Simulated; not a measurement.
# Mg: atomic chains

The question, for Mg: how chains of single atoms compare in energy, spacing and moment; the parent structure is relaxed first.

Program: an electronic-structure code. Level of theory: DFT r2SCAN, scalar-relativistic, plane waves, PAW. These are calculated values, not measurements.

1 further run of the same task is left out (for a known fault of the program).

## 1. The starting structure

It takes space group Im-3m (No. 229, cubic). Conventional cell: a = 3.546 Å, b = 3.546 Å, c = 3.546 Å, α = 90.00°, β = 90.00°, γ = 90.00°. Around Mg (site symmetry m-3m) lie 8 Mg at 3.07 Å.

As a file:

```cif
data_structure
_symmetry_space_group_name_H-M 'P 1'
_symmetry_Int_Tables_number 1
_cell_length_a 3.0705
_cell_length_b 3.0705
_cell_length_c 3.0705
_cell_angle_alpha 109.471
_cell_angle_beta 109.471
_cell_angle_gamma 109.471
_cell_volume 22.29
loop_
_atom_site_label
_atom_site_type_symbol
_atom_site_fract_x
_atom_site_fract_y
_atom_site_fract_z
_atom_site_occupancy
Mg1 Mg 0.00000 0.00000 0.00000 1
```

Source of the structure: the Materials Project (structure only).

## 2. Probe: one point at the start

input.yaml

```yaml
crystal:
  lattice:
    - [-1.7727644967, 1.7727644967, 1.7727644967]
    - [1.7727644967, -1.7727644967, 1.7727644967]
    - [1.7727644967, 1.7727644967, -1.7727644967]
  atoms:
    - { symbol: Mg, position: [0.0, 0.0, 0.0] }
basis:
  ecutwfc: 500
kpoints:
  mp_grid: { grid: [8, 8, 8] }
hamiltonian:
  xc: r2scan
scf:
  occupations: { method: gaussian, width: 0.1 }
output:
  forces: true
  stress: true
  eigenvalues: true
```

On the command line:

```sh
dft run input.yaml --threads 2 --pin off --max-ram 5120MiB --backend cpu --events-out ev --progress --plain --runs-dir out
```

What it wrote, shortened:

```text
[...]
SCF converged after 6 iterations
Free energy (F): -1926.376592 eV
[...]
E sigma→0 (E₀):  -1926.375618 eV
Entropy (-TS):   -0.001950 eV (-1.950 meV/atom)
Fermi energy:    5.802284 eV
[...]
--- Forces (eV/Å), atoms counted from 1 ---
  atom   1  Mg     0.00000000     0.00000000    -0.00000000
[...]
--- Stress (GPa, compression-positive) ---
        0.219405      -0.000000      -0.000000
        0.000000       0.219405      -0.000000
       -0.000000      -0.000000       0.219405
  P = ⅓ Tr σ = 0.2194 GPa (2.194 kbar)
--- Band table (eV; the first three rows and the last of 29) ---
  k-point 0: bands = ["-73.0812", "-38.1585", "-38.1585", "-38.1585", "-1.5998", "19.9816", "19.9816", "19.9816", "22.1730"]
[...]
```

It took 0.99 s on 2 threads of Intel Xeon Platinum 8488C (Sapphire Rapids), shared host; peak memory 0.37 GiB.

The probe gives pressure 0.2 GPa, largest force 0.00 eV/Å, gap on this mesh none (metal). By this gap the next run takes a mesh of 16×16×16.

## 3. Relaxing cell and atoms

Edit input.yaml of step 2 so:

```diff
@@ -10,3 +10,3 @@
 kpoints:
-  mp_grid: { grid: [8, 8, 8] }
+  mp_grid: { grid: [16, 16, 16] }
 hamiltonian:
@@ -19 +19,10 @@
   eigenvalues: true
+  write_density: true
+  write_potential: true
+  elf: true
+  volumetric_format: npy
+relax:
+  adjacent_minimum: "off"
+  f_tol: 0.005
+  max_steps: 80
+  cell: { stress_tol: 0.05 }
```

On the command line:

```sh
dft run input.yaml --threads 2 --pin off --max-ram 5120MiB --backend cpu --events-out ev --progress --plain --runs-dir out
```

What it wrote:

```text
Warning: RAYON_NUM_THREADS=2 ignored (pool sized by the plan → 2); use --threads N
Engine: dft, x86_64-unknown-linux-gnu
Pseudopotentials: kind: paw
Pseudopotential: Mg, paw, valence charge 10, recommended cutoff 500 eV (meta_gga), Mg.paw
Functional definition: r2SCAN
  parameter k0 = 0.174
  parameter k1 = 0.065
  parameter a1 = 4.9479
  exchange = r2scan_x(k0 = k0, k1 = k1, a1 = a1)
  correlation = r2scan_c
Crystal: 1 atoms, lattice volume = 22.285 Å³
Basis set: ecut = 500 eV, 555 PW (Γ), exchange–correlation on 96×96×96 points (64 copies of the dense FFT grid, shifted against one another)
Bands: 9, of which v1, the nominal top of the filled ones, is band 5 counted from 1 (4 counted from 0)
Symmetry: 48 space group operations
Space group: Im-3m (ITA 229), of the structure as read, at distance tolerance 2.8e-5 Å
k-points: 145 of 4096
Non-local potential: Mg, projectors of the file, l = 0: 3, l = 1: 2, l = 2: 1
PAW form: soft (Blöchl's): semilocal exchange-correlation on the pseudo side does not see the compensation charge
PAW frozen core: Mg, regenerated for the run's functional (the file was generated under x = pbe(κ = 0.804, μ = 0.2195149727645171), c = pbe(β = 0.06672455060314922))
PAW one-centre angular grid: Mg, 302 points (default); XC on 224 Gauss nodes
Initial density: superposition of atomic densities (neutral atoms: chi_scale 0, normalization atom), corrected by the library's trained network
Initial wavefunctions: pseudopotential atomic-orbital guess
Functional: x = r2scan, c = r2scan; τ floored in thin density (d = 2e-4 eV/Å³)
SCF iter   1: F=—  HF=-1926.374804 eV  |F-HF|=—  |Δ(HF+E_count)|=         —  Δρ=7.50e-3  dr2=3.93e-3  dr2_τ=3.29e-4  ethr=1.77e-3  ⟨swp⟩=5.7  Hψ=9368  notcnv=0
preconditioner: auto → none  [metal: Δε(μ)=0.049 eV  Ē_g=10.951 eV  σ=0.100 eV  W_gap=0.27  n_scr=0 (ndim 8)  ℏωp=11.1 eV  f_vac=0.000  D(μ)=0.42/eV (n_scr^D=0)]
SCF iter   2: F=—  HF=-1926.379071 eV  |F-HF|=—  |Δ(HF+E_count)|=   4.27e-3  Δρ=2.40e-3  dr2=5.94e-4  dr2_τ=2.17e-5  ethr=3.93e-5  ⟨swp⟩=2.0  Hψ=3760  notcnv=0  defer=10
SCF iter   3: F=—  HF=-1926.379336 eV  |F-HF|=—  |Δ(HF+E_count)|=   2.65e-4  Δρ=4.59e-4  dr2=3.82e-5  dr2_τ=8.89e-7  ethr=5.94e-6  ⟨swp⟩=2.0  Hψ=2017  notcnv=0  defer=10
SCF iter   4: F=—  HF=-1926.379352 eV  |F-HF|=—  |Δ(HF+E_count)|=   1.55e-5  Δρ=2.27e-5  dr2=8.43e-8  dr2_τ=7.00e-9  ethr=3.82e-7  ⟨swp⟩=1.6  Hψ=1752  notcnv=0  defer=10
iter 5 did not close the SCF: its close was put off for the readings that it lacked (scf_convergence_deferred on its scf_iter line)
SCF iter   5: F=-1926.379352 eV  HF=-1926.379352 eV  |F-HF|=1.66e-9  |Δ(HF+E_count)|=   1.09e-7  Δρ=3.39e-6  dr2=1.58e-9  dr2_τ=1.08e-10  ethr=8.43e-10  ⟨swp⟩=2.0  Hψ=1929  notcnv=0  defer=10
SCF iter   6: F=-1926.379352 eV  HF=-1926.379352 eV  |F-HF|=6.82e-12  |Δ(HF+E_count)|=   2.21e-9  Δρ=1.71e-7  dr2=2.87e-12  dr2_τ=4.94e-13  ethr=1.58e-11  ⟨swp⟩=4.8  Hψ=6075  notcnv=0
SCF 1 converged in 6 iterations: F = -1926.379352 eV  dr2 = 2.87e-12
relax step   1: F+E_penalty+E_count = -1926.37935194 eV  Δ(F+E_penalty+E_count) = +0.000e0 eV  max|allowed force component| = 0.000e0 eV/Å  Δτ_max = 0.0000 Å  P = +0.402 GPa  Ω = 22.285 Å³  (6 SCF iters, accepted)
Crystal: 1 atoms, lattice volume = 22.469 Å³
Basis set: ecut = 500 eV, 603 PW (Γ), exchange–correlation on 96×96×96 points (64 copies of the dense FFT grid, shifted against one another)
Initial density: handed on by an earlier stage of this run
Initial wavefunctions: those handed on with the density
iter 1 solved again at ethr=4.55e-9 eV; its pass at ethr=3.10e-3 eV (dr2=4.55e-7 eV) is discarded
SCF iter   1: F=—  HF=-1926.379435 eV  |F-HF|=—  |Δ(HF+E_count)|=         —  Δρ=3.33e-5  dr2=8.71e-8  dr2_τ=4.21e-5  ethr=4.55e-9  ⟨swp⟩=3.5  Hψ=12954  notcnv=0
preconditioner: auto → none  [metal: Δε(μ)=0.017 eV  Ē_g=10.891 eV  σ=0.100 eV  W_gap=0.10  n_scr=0 (ndim 8)  ℏωp=11.1 eV  f_vac=0.000  D(μ)=0.42/eV (n_scr^D=0)]
SCF iter   2: F=—  HF=-1926.379590 eV  |F-HF|=—  |Δ(HF+E_count)|=   1.55e-4  Δρ=4.75e-5  dr2=5.33e-7  dr2_τ=5.95e-9  ethr=8.71e-10  ⟨swp⟩=3.9  Hψ=2777  notcnv=0
SCF iter   3: F=-1926.379591 eV  HF=-1926.379591 eV  |F-HF|=1.52e-8  |Δ(HF+E_count)|=   3.23e-7  Δρ=1.20e-5  dr2=2.98e-8  dr2_τ=1.08e-9  ethr=8.71e-10  ⟨swp⟩=5.3  Hψ=6907  notcnv=0
SCF 2 converged in 3 iterations: F = -1926.379591 eV  dr2 = 2.98e-8
relax step   2: F+E_penalty+E_count = -1926.37959056 eV  Δ(F+E_penalty+E_count) = -2.386e-4 eV  max|allowed force component| = 0.000e0 eV/Å  Δτ_max = 0.0000 Å  P = +0.076 GPa  Ω = 22.469 Å³  energy of the carried Pulay correction = -3.484e-5 eV  (3 SCF iters, dr2 threshold 1.00e-7 eV, accepted)
Crystal: 1 atoms, lattice volume = 22.512 Å³
iter 1 solved again at ethr=7.13e-10 eV; its pass at ethr=3.10e-3 eV (dr2=7.13e-8 eV) is discarded
SCF iter   1: F=—  HF=-1926.379584 eV  |F-HF|=—  |Δ(HF+E_count)|=         —  Δρ=1.74e-5  dr2=4.54e-8  dr2_τ=2.38e-6  ethr=7.13e-10  ⟨swp⟩=3.3  Hψ=12699  notcnv=0
preconditioner: auto → none  [metal: Δε(μ)=0.032 eV  Ē_g=10.883 eV  σ=0.100 eV  W_gap=0.17  n_scr=0 (ndim 8)  ℏωp=11.1 eV  f_vac=0.000  D(μ)=0.42/eV (n_scr^D=0)]
SCF iter   2: F=—  HF=-1926.379593 eV  |F-HF|=—  |Δ(HF+E_count)|=   9.07e-6  Δρ=1.65e-5  dr2=6.29e-8  dr2_τ=5.28e-10  ethr=4.54e-10  ⟨swp⟩=2.8  Hψ=2166  notcnv=0
SCF iter   3: F=-1926.379593 eV  HF=-1926.379593 eV  |F-HF|=4.20e-9  |Δ(HF+E_count)|=   3.59e-8  Δρ=4.55e-6  dr2=2.98e-9  dr2_τ=2.82e-10  ethr=1.44e-10  ⟨swp⟩=4.9  Hψ=6242  notcnv=0
SCF 3 converged in 3 iterations: F = -1926.379593 eV  dr2 = 2.98e-9
relax step   3: F+E_penalty+E_count = -1926.37959294 eV  Δ(F+E_penalty+E_count) = -2.375e-6 eV  max|allowed force component| = 0.000e0 eV/Å  Δτ_max = 0.0000 Å  P = +0.002 GPa  Ω = 22.512 Å³  energy of the carried Pulay correction = -4.297e-5 eV  (3 SCF iters, dr2 threshold 1.44e-8 eV, accepted)
Initial wavefunctions: pseudopotential atomic-orbital guess (no wavefunctions were taken with the density)
iter 1 solved again at ethr=1.05e-8 eV; its pass at ethr=3.10e-3 eV (dr2=1.05e-6 eV) is discarded
SCF iter   1: F=—  HF=-1926.379635 eV  |F-HF|=—  |Δ(HF+E_count)|=         —  Δρ=9.04e-6  dr2=4.45e-9  dr2_τ=1.31e-8  ethr=1.05e-8  ⟨swp⟩=3.4  Hψ=13397  notcnv=0
preconditioner: auto → none  [metal: Δε(μ)=0.032 eV  Ē_g=10.883 eV  σ=0.100 eV  W_gap=0.18  n_scr=0 (ndim 8)  ℏωp=11.1 eV  f_vac=0.000  D(μ)=0.42/eV (n_scr^D=0)]
SCF iter   2: F=—  HF=-1926.379635 eV  |F-HF|=—  |Δ(HF+E_count)|=   3.18e-9  Δρ=3.91e-6  dr2=9.97e-10  dr2_τ=7.74e-11  ethr=4.45e-11  ⟨swp⟩=2.0  Hψ=2028  notcnv=0
SCF iter   3: F=—  HF=-1926.379635 eV  |F-HF|=—  |Δ(HF+E_count)|=  8.19e-10  Δρ=6.41e-7  dr2=2.56e-11  dr2_τ=2.58e-12  ethr=9.97e-12  ⟨swp⟩=2.0  Hψ=1984  notcnv=0
SCF iter   4: F=-1926.379635 eV  HF=-1926.379635 eV  |F-HF|=2.27e-13  |Δ(HF+E_count)|=  2.07e-11  Δρ=1.39e-8  dr2=1.12e-14  dr2_τ=5.64e-15  ethr=1.00e-12  ⟨swp⟩=5.4  Hψ=5130  notcnv=0
SCF 4 converged in 4 iterations: F = -1926.379635 eV  dr2 = 1.12e-14
relax step   4: F+E_penalty+E_count = -1926.37963534 eV  Δ(F+E_penalty+E_count) = -4.240e-5 eV  max|allowed force component| = 0.000e0 eV/Å  Δτ_max = 0.0000 Å  P = +0.001 GPa  Ω = 22.512 Å³  stress off target by 7.90e-4 GPa  SCF on the basis re-selected at this cell (its energy is not comparable with the rows above)  (4 SCF iters)
basis re-selected at this cell: Δ(F+E_penalty+E_count) = -4.240e-5 eV, ΔP = -0.001 GPa vs the last step (what re-selecting the basis moved, of the pressure what is left beyond the Pulay correction that the steps carried, after the strain that the cell walked since its last selection, with what the two solves' SCF thresholds leave and, on support functions, any second-order correction that the steps lacked; it is no measure of the basis error at this ecutwfc). This SCF's stress stands 7.90e-4 GPa from its target on what of the cell is left free (relax.cell.stress_tol is 5.00e-2 GPa) and its largest allowed force component is 0.00e0 eV/Å (relax.f_tol is 5.00e-3 eV/Å): within both
SCF converged after 4 iterations
Free energy (F): -1926.379635 eV
Harris-Foulkes:  -1926.379635 eV  (|F-HF|=2.27e-13)
Internal energy: -1926.377528 eV  (E = F + TS)
E sigma→0 (E₀):  -1926.378582 eV
Entropy (-TS):   -0.002107 eV (-2.107 meV/atom)
Fermi energy:    5.866787 eV
--- Per-component energies (eV) ---
  E_band       = -370.195573
  E_kinetic    = 74.391373
  E_local      = -1613.591966  (includes V_loc(G=0)·N_el)
  E_nonlocal   = 95.892534
  E_hartree    = 576.179016
  E_xc         = -26.431872
  E_vxc        = -38.362798  (∫ρ·V_xc dr)
  E_paw        = -296.275435  (= ΣΔE_a)
  E_vpaw       = -43.379388  (= ΣTr[D̂ρ^β])
  E_aug_tail   = -0.000001  (compensation charges beyond the density's cutoff)
  E_vtau       = 2.496642  (kinetic-family band-sum trace: ∫τ·v_τ [+ j·A + Jᵃ·Aᵃ] dr)
  E_ewald      = -736.514969
  E_core_change = -0.026208  (= ΣΔE_core)
  E_smearing   = -0.002107  (= −TS)
  E_closure    = -0.000000  (closes the sum)
  Σ components = -1926.379635   (vs F -1926.379635, Δ=0.00e0)
--- Forces (eV/Å), atoms counted from 1 ---
  atom   1  Mg    -0.00000000    -0.00000000    -0.00000000
  max |Σ_I F_I| component: 1.28e-32 eV/Å
--- Stress (GPa, compression-positive) ---
        0.000790      -0.000000      -0.000000
       -0.000000       0.000790       0.000000
        0.000000       0.000000       0.000790
  P = ⅓ Tr σ = 0.0008 GPa (0.008 kbar)
--- Band table (eV; the first three rows and the last of 145) ---
  k-point 0: bands = ["-73.1735", "-38.2517", "-38.2517", "-38.2517", "-1.6424", "19.8288", "19.8288", "19.8288", "22.0107"]
  k-point 1: bands = ["-73.1734", "-38.2531", "-38.2522", "-38.2517", "-1.5427", "18.6900", "19.3096", "19.4167", "21.0847"]
  k-point 2: bands = ["-73.1730", "-38.2572", "-38.2536", "-38.2516", "-1.2447", "16.4462", "18.3382", "18.6512", "19.9923"]
  k-point 144: bands = ["-73.1670", "-38.2796", "-38.2796", "-38.2796", "9.9892", "9.9892", "10.0401", "10.0401", "10.0401"]
--- Relaxed structure (3 steps of the walk, 3 accepted, 1 SCFs on fresh bases) ---
  F+E_penalty+E_count = -1926.37963534 eV   max|allowed force component| = 0.000e0 eV/Å   (the final SCF, on the basis selected at the relaxed cell)
  cell:  # Å, volume = 22.5123 Å³
    - [-1.7787714340860326, 1.7787714340860326, 1.7787714340860326]
    - [1.7787714340860326, -1.7787714340860326, 1.7787714340860326]
    - [1.7787714340860326, 1.7787714340860326, -1.7787714340860326]
  atoms:
    - { symbol: Mg, position: [0.0, 0.0, 0.0] }
```

Wall time 8.3 s (2 threads of Intel Xeon Platinum 8488C (Sapphire Rapids), shared host); peak memory 0.44 GiB.

Relaxation path:

```
step  energy from step 1 (eV/cell)  largest force component (eV/Å)  pressure (GPa)  volume (Å³)
   1                        0.0000                          0.0000            0.40        22.29
   2                       -0.0002                          0.0000            0.08        22.47
   3                       -0.0002                          0.0000            0.00        22.51
   4                       -0.0003                          0.0000            0.00        22.51
```

Step 1 is the start. Step 4 repeats the geometry before it on a plane-wave basis chosen anew for that cell, so its energy need not be comparable with the rows above.

Lengths and angles in the start's conventional setting:

|  | before | after | change |
| --- | --- | --- | --- |
| a (Å) | 3.546 | 3.558 | +0.3 % |
| b (Å) | 3.546 | 3.558 | +0.3 % |
| c (Å) | 3.546 | 3.558 | +0.3 % |
| volume (Å³/atom) | 22.29 | 22.51 | +1.0 % |
| shortest distance (Å) | 3.071 | 3.081 | +0.3 % |
| space group (0.01 Å) | Im-3m | Im-3m | same |

Forces and stress were held to the start's 48 operations: a distortion of lower symmetry was not tested.

Axes a, b and c in the maps are those of this run's conventional cell (a, b, c = 3.558, 3.558, 3.558 Å).

Density in a lattice plane of the grid's cell (edges 3.56 and 3.56 Å, at 0.000 of the third edge), which holds Mg.

Values in e/Å³, 12 rows by 12 columns:
```
16.65  8.59  0.92  0.15  0.10  0.09  0.09  0.09  0.10  0.15  0.91  8.58
 1.87  0.92  0.18  0.11  0.10  0.09  0.09  0.09  0.10  0.11  0.18  0.91
 0.19  0.15  0.11  0.10  0.10  0.09  0.09  0.09  0.10  0.10  0.11  0.15
 0.10  0.10  0.10  0.10  0.10  0.09  0.09  0.09  0.10  0.10  0.10  0.10
 0.09  0.09  0.09  0.09  0.09  0.09  0.09  0.09  0.09  0.09  0.09  0.09
 0.09  0.09  0.09  0.09  0.09  0.09  0.09  0.09  0.09  0.09  0.09  0.09
 0.09  0.09  0.09  0.09  0.09  0.09  0.09  0.09  0.09  0.09  0.09  0.09
 0.10  0.10  0.10  0.10  0.10  0.09  0.09  0.09  0.10  0.10  0.10  0.10
 0.19  0.15  0.11  0.10  0.10  0.09  0.09  0.09  0.10  0.10  0.11  0.15
 1.87  0.91  0.18  0.11  0.10  0.09  0.09  0.09  0.10  0.11  0.18  0.92
16.65  8.58  0.91  0.15  0.10  0.09  0.09  0.09  0.10  0.15  0.92  8.59
31.52 16.65  1.87  0.19  0.10  0.09  0.09  0.09  0.10  0.19  1.87 16.65
```
Columns run along the first of these edges and rows up along the second, over one cell in 12 and 12 even steps from the bottom left corner. Atoms in the plane (fractional): Mg at (0.00, 0.00).

ELF in the same plane.

Ten even steps from ' ' (0.05) to '@' (0.57):
```
--==****++..    --##@@@@@@@@@@##--    ..++****==
******++--    ..++##@@@@@@@@@@##++..    --++****
****==--..    --**%%@@@@@@@@@@%%**--    ..--++**
--::..      ::++%%@@@@@@@@@@@@@@%%++::      ..::
        ..--++##@@@@@@@@@@@@@@@@@@##++--..      
....::::==**%%@@@@@@@@@@@@@@@@@@@@@@%%**==::::..
==++++**##%%@@@@@@@@@@@@@@@@@@@@@@@@@@%%%%**++++
%%%%%%@@@@@@@@@@@@@@@@@@@@@@@@@@@@@@@@@@@@@@%%%%
@@@@@@@@@@@@@@@@@@@@@@@@@@@@@@@@@@@@@@@@@@@@@@@@
@@@@@@@@@@@@@@@@@@@@@@@@@@@@@@@@@@@@@@@@@@@@@@@@
@@@@@@@@@@@@@@@@@@@@@@@@@@@@@@@@@@@@@@@@@@@@@@@@
%%%%%%@@@@@@@@@@@@@@@@@@@@@@@@@@@@@@@@@@@@@@%%%%
==++++**%%%%@@@@@@@@@@@@@@@@@@@@@@@@@@%%##**++++
....::::==**%%@@@@@@@@@@@@@@@@@@@@@@%%**==::::..
        ..--++##@@@@@@@@@@@@@@@@@@##++--..      
--::..      ::++%%@@@@@@@@@@@@@@%%++::      ..::
****++--..    --**%%@@@@@@@@@@%%**--    ..--==**
******++--    ..++##@@@@@@@@@@##++..    --++****
--==****++..    --##@@@@@@@@@@##--    ..++****==
::--++****::    --##%%@@@@@@%%##--    ::****++--
```
Columns run along the first of these edges and rows up along the second, over one cell in 24 and 20 even steps from the bottom left corner. Atoms in the plane (fractional): Mg at (0.00, 0.00).

Both are smooth fields of the valence electrons: close to the nuclei they are not physical.

The highest ELF values outside the cores: 0.58 between the atoms, 1.8 Å from Mg.

## 4. Variant: ecutwfc 58.8 Ry

input.yaml

```yaml
crystal:
  lattice:
    - [-1.7787714341, 1.7787714341, 1.7787714341]
    - [1.7787714341, -1.7787714341, 1.7787714341]
    - [1.7787714341, 1.7787714341, -1.7787714341]
  atoms:
    - { symbol: Mg, position: [0.0, 0.0, 0.0] }
basis:
  ecutwfc: "58.8 Ry"
kpoints:
  mp_grid: { grid: [16, 16, 16] }
hamiltonian:
  xc: r2scan
scf:
  occupations: { method: gaussian, width: 0.1 }
output:
  forces: true
  eigenvalues: true
  stress: true
```

On the command line:

```sh
dft run input.yaml --threads 2 --pin off --max-ram 5120MiB --backend cpu --events-out ev --progress --plain --runs-dir out
```

What it wrote, shortened:

```text
Warning: RAYON_NUM_THREADS=2 ignored (pool sized by the plan → 2); use --threads N
[...]
Pseudopotentials: kind: paw
Pseudopotential: Mg, paw, valence charge 10, recommended cutoff 500 eV (meta_gga), Mg.paw
Functional definition: r2SCAN
[...]
Crystal: 1 atoms, lattice volume = 22.512 Å³
Basis set: ecut = 800.0147556320471 eV, 1157 PW (Γ), exchange–correlation on 120×120×120 points (64 copies of the dense FFT grid, shifted against one another)
[...]
Fermi energy:    5.866449 eV
[...]
--- Forces (eV/Å), atoms counted from 1 ---
  atom   1  Mg     0.00000000    -0.00000000     0.00000000
[...]
--- Stress (GPa, compression-positive) ---
       -0.005540       0.000000       0.000000
        0.000000      -0.005540      -0.000000
       -0.000000      -0.000000      -0.005540
  P = ⅓ Tr σ = -0.0055 GPa (-0.055 kbar)
--- Band table (eV; the first three rows and the last of 145) ---
  k-point 0: bands = ["-73.1714", "-38.2500", "-38.2500", "-38.2500", "-1.6432", "19.8290", "19.8290", "19.8290", "22.0110"]
[...]
```

Wall time 3.5 s (2 threads of Intel Xeon Platinum 8488C (Sapphire Rapids), shared host); peak memory 0.51 GiB.

```tsv
run	ending	energy change	pressure (GPa)	gap (eV)	force (eV/Å)	cycles	time
step 3	converged	0	0.0	0.00	0.00	-	8.3 s
variant	converged	-1.6 meV/atom	0.0	0.00	0.00	6	3.5 s
```

Changing the cutoff moves the energy by -1.6 meV/atom. More plane waves (800.015 against 500 eV) lower the energy, so the reference carries about that much basis error.

## 5. Building the linear chain

A free-standing chain of the crystal's atoms, periodic along c. Atoms and period relax; energies count from the bulk, -1926.3786 eV an atom.

The cell holds 1 Mg: a = 9.000 Å, b = 9.300 Å, c = 2.773 Å, α = 90.00°, β = 90.00°, γ = 90.00°.

## 6. Relaxing it

Pressure and volume refer to the whole cell with its vacuum; only the period along c may change.

input.yaml

```yaml
crystal:
  lattice:
    - [9.0, 0.0, 0.0]
    - [0.0, 9.3, 0.0]
    - [0.0, 0.0, 2.772830249]
  atoms:
    - { symbol: Mg, position: [0.5, 0.5, 0.0], spin: 0.5 }
basis:
  ecutwfc: 500
kpoints:
  mp_grid: { grid: [1, 1, 23] }
hamiltonian:
  xc: r2scan
scf:
  occupations: { method: gaussian, width: 0.05 }
output:
  forces: true
  stress: true
  eigenvalues: true
  populations: true
  write_density: true
  write_potential: true
  elf: true
  volumetric_format: npy
magnetization:
  spin_polarized: true
relax:
  adjacent_minimum: "off"
  f_tol: 0.01
  max_steps: 45
  cell: { fix: [a, b, alpha, beta, gamma], stress_tol: 0.03 }
```

On the command line:

```sh
dft run input.yaml --threads 2 --pin off --max-ram 5120MiB --backend cpu --events-out ev --progress --plain --runs-dir out
```

What it wrote, shortened:

```text
Warning: RAYON_NUM_THREADS=2 ignored (pool sized by the plan → 2); use --threads N
[...]
Pseudopotentials: kind: paw
Pseudopotential: Mg, paw, valence charge 10, recommended cutoff 500 eV (meta_gga), Mg.paw
Functional definition: r2SCAN
[...]
Crystal: 1 atoms, lattice volume = 232.086 Å³
Basis set: ecut = 500 eV, 5855 PW (Γ), exchange–correlation on 288×288×96 points (64 copies of the dense FFT grid, shifted against one another)
[...]
spin=Collinear: LDOS preconditioning applied to the charge; magnetization (m = ρ↑ − ρ↓) channel mixes plain (no charge-response kernel on spin).
[...]
SCF iter   8: F=—  HF=-1924.988124 eV  |F-HF|=—  |Δ(HF+E_count)|=   2.77e-3  Δρ=1.65e-4 (↑1.65e-4 ↓1.46e-4)  dr2=5.64e-5  dr2_τ=3.57e-7  dr2_m=4.69e-5  M=-0.000 μB ∫|m|=0.003 μB  β_m=0.30  ethr=1.34e-5  ⟨swp⟩=2.5  Hψ=426  notcnv=0  κ⁻¹=4.7e-3(r=2)
```

(Continued in part 2 of 4.)
